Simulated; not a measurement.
# Ti2Ga: a trial structure relaxed

Where does Ti2Ga go from the start given, structure reported for this formula (P6_3/mmc, No. 194)?

Computed with an electronic-structure code (DFT r2SCAN, scalar-relativistic, plane waves, PAW, unless a step's input says otherwise).

## Step 1: Starting point

Symmetry: P6_3/mmc, No. 194, hexagonal system. Conventional cell: a = 4.510 Å, b = 4.510 Å, c = 5.500 Å, α = 90.00°, β = 90.00°, γ = 120.00°. Ti (site symmetry -6m2) has 5 Ga at 2.60 to 2.75 Å and 6 Ti at 2.94 Å as nearest neighbours. Around Ti (site symmetry -3m) lie 8 Ti at 2.75 to 2.94 Å and 6 Ga at 2.94 Å. Ga (site symmetry -6m2) is surrounded by 11 Ti at 2.60 to 2.94 Å.

Coordinates:

```cif
data_structure
_symmetry_space_group_name_H-M 'P6_3/mmc'
_symmetry_Int_Tables_number 194
_cell_length_a 4.5100
_cell_length_b 4.5100
_cell_length_c 5.5000
_cell_angle_alpha 90.000
_cell_angle_beta 90.000
_cell_angle_gamma 120.000
_cell_volume 96.88
loop_
_atom_site_label
_atom_site_type_symbol
_atom_site_symmetry_multiplicity
_atom_site_Wyckoff_symbol
_atom_site_fract_x
_atom_site_fract_y
_atom_site_fract_z
_atom_site_occupancy
Ti1 Ti 2 d 0.33333 0.66667 0.75000 1
Ti2 Ti 2 a 0.00000 0.00000 0.00000 1
Ga1 Ga 2 c 0.33333 0.66667 0.25000 1
```

## Step 2: Quick check of gap, pressure and forces

Input file input.yaml:

```yaml
crystal:
  lattice:
    - [4.5099980207, 0.0, 0.0]
    - [-2.2549990103, 3.9057728569, 0.0]
    - [0.0, 0.0, 5.5]
  atoms:
    - { symbol: Ti, position: [0.3333333333, 0.6666666667, 0.75] }
    - { symbol: Ti, position: [0.6666666667, 0.3333333333, 0.25] }
    - { symbol: Ti, position: [0.0, 0.0, 0.0] }
    - { symbol: Ti, position: [0.0, 0.0, 0.5] }
    - { symbol: Ga, position: [0.3333333333, 0.6666666667, 0.25] }
    - { symbol: Ga, position: [0.6666666667, 0.3333333333, 0.75] }
basis:
  ecutwfc: 500
kpoints:
  mp_grid: { grid: [6, 6, 4] }
hamiltonian:
  xc: r2scan
scf:
  occupations: { method: gaussian, width: 0.1 }
  lower_state_search: "off"
output:
  forces: true
  stress: true
  eigenvalues: true
```

Started as:

```
> dft run input.yaml --threads 1 --pin off --max-ram 2560MiB --backend cpu --events-out ev --progress --plain --runs-dir out
```

What it wrote, cut to the lines that bear on the results:

```text
Warning: RAYON_NUM_THREADS=1 ignored (pool sized by the plan → 1); use --threads N
[...]
Pseudopotentials: kind: paw
Pseudopotential: Ti, paw, valence charge 12, recommended cutoff 500 eV (meta_gga), Ti.paw
Pseudopotential: Ga, paw, valence charge 13, recommended cutoff 500 eV (meta_gga), Ga.paw
Functional definition: r2SCAN
[...]
Crystal: 6 atoms, lattice volume = 96.883 Å³
Basis set: ecut = 500 eV, 2427 PW (Γ), exchange–correlation on 144×144×180 points (64 copies of the dense FFT grid, shifted against one another)
Bands: 45, of which v1, the nominal top of the filled ones, is band 37 counted from 1 (36 counted from 0)
Symmetry: 24 space group operations
[...]
SCF converged after 9 iterations
Free energy (F): -17600.810444 eV
[...]
E sigma→0 (E₀):  -17600.793829 eV
Entropy (-TS):   -0.033230 eV (-5.538 meV/atom)
Fermi energy:    13.273863 eV
[...]
--- Forces (eV/Å), atoms counted from 1 ---
  atom   1  Ti     0.00000000     0.00000000     0.00000000
  atom   2  Ti    -0.00000000    -0.00000000     0.00000000
  atom   3  Ti     0.00000000     0.00000000    -0.00000000
  atom   4  Ti     0.00000000     0.00000000     0.00000000
  atom   5  Ga     0.00000000     0.00000000     0.00000000
  atom   6  Ga    -0.00000000    -0.00000000     0.00000000
[...]
--- Stress (GPa, compression-positive) ---
       -1.066035       0.000000       0.000000
        0.000000      -1.066035       0.000000
        0.000000       0.000000      -2.258232
  P = ⅓ Tr σ = -1.4634 GPa (-14.634 kbar)
--- Band table (eV; the first three rows and the last of 21) ---
[...]
```

Run time: 20 s. Hardware: 1 thread of Arm Neoverse V1, shared host; peak memory 0.65 GiB.

Read-out: pressure -1.5 GPa, largest force 0.00 eV/Å, gap on this mesh none (metal). The gap decides the next run's mesh: 12×12×8 points.

(Continued in part 2 of 2.)
